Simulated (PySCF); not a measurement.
# Barium: the same states on changed settings

An exercise on one series of results from a longer session: the logs are not shown, and one member is left open.

Program: PySCF 2.14.0. Level of theory: unrestricted determinants in a Gaussian basis, no spin-orbit coupling in the energies. These are calculated values, not measurements, unless marked.

## The atom as given

| Property | Result |
| --- | --- |
| Element | barium (Z = 56) |
| Basis | def2-TZVP with the def2 core potential (46 electrons) (6s4p3d1f, 40 functions) |
| Hamiltonian | scalar relativity through the core potential |
| State 1 | Ba: [Xe] 6s2, closed-shell 1S |
| State 2 | Ba⁺: [Xe] 6s1, 2S determinant |
| Methods | UHF, M06-2X, TPSS, MP2, CCSD(T) |
| Core shells frozen in the correlated runs | valence: 5s2 5p6 (for Ba) |

The outer shells:

Ba [Xe] 6s2
```
[Xe] core
6s [↑↓]
```

Ba+ [Xe] 6s1
```
[Xe] core
6s [↑ ]
```

The sound run (def2-TZVP with ECP46, scalar relativity through the core potential, symmetry-adapted start, fine grid, valence correlation) gave:

| species | method | energy (hartree) |
| --- | --- | --- |
| Ba | UHF | -25.09489 |
| Ba | M06-2X | -25.39160 |
| Ba | TPSS | -25.45867 |
| Ba | MP2 (valence) | -25.10950 |
| Ba | CCSD(T) (valence) | -25.11689 |
| Ba⁺ | UHF | -24.93825 |
| Ba⁺ | M06-2X | -25.19266 |
| Ba⁺ | TPSS | -25.27238 |

The runs were made by one driver on top of PySCF. The scripts below sum up each run's settings (the driver also hands on starting orbitals that pick excited configurations, and frozen orbitals as a list rather than a count), and the logs come from the driver's own runs.

The first run:

It was started by

```
$ OMP_NUM_THREADS=1 python atomrun2.py TASK.json OUT
```

Contents of input.py:

```python
from pyscf import gto, scf, dft, mp, cc
import basis_set_exchange as bse
txt = bse.get_basis("def2-TZVP", elements=["Ba"], fmt="nwchem", header=False)
cut = txt.index("\nECP")
mol = gto.M(atom="Ba 0 0 0", charge=0, spin=0, symmetry="D2h",
            basis=gto.basis.parse(txt[:cut]),
            ecp={"Ba": gto.basis.parse_ecp(txt[cut:])})
mf = scf.UHF(mol)
mf.irrep_nelec = {'Ag': (2, 2), 'B1u': (1, 1), 'B2u': (1, 1), 'B3u': (1, 1)}
mf.init_guess = "atom"
mf.max_cycle = 50
mf.level_shift = 0.1
mf.conv_check = False  # no last unshifted cycle
mf.kernel()
```

Steps of the session up to this table: Changed run, Ba; Changed run, Ba⁺.

One table of the session follows, with a row left open; its other results are not shown here.

Ionisation energy of Ba:

| method | sound run (eV) |
| --- | --- |
| UHF | ? |
| M06-2X | 5.413 |
| TPSS | 5.069 |
| MP2 | 4.660 |
| SCS-MP2 | 4.739 |
| CCSD | 4.861 |
| CCSD(T) | 4.861 |
| CCSDT | 4.861 |
| FCI | 4.861 |

Q: Estimate the row for UHF from the others.

As computed: sound run (eV): 4.262. In the column «sound run (eV)» it is the lowest.

To keep in mind: A level shift leaves the converged SCF energy unchanged but raises the virtual orbital energies, which shrinks MP2 if it is not removed, as here.

Timing: 16 of the runs behind this (PySCF) took 0.01 to 1.1 s of wall time each (median 0.35 s), on one thread of Arm Neoverse V1. The hosts were shared with other jobs, which can slow a run. Work shared with other runs, such as the integrals, isn't counted.
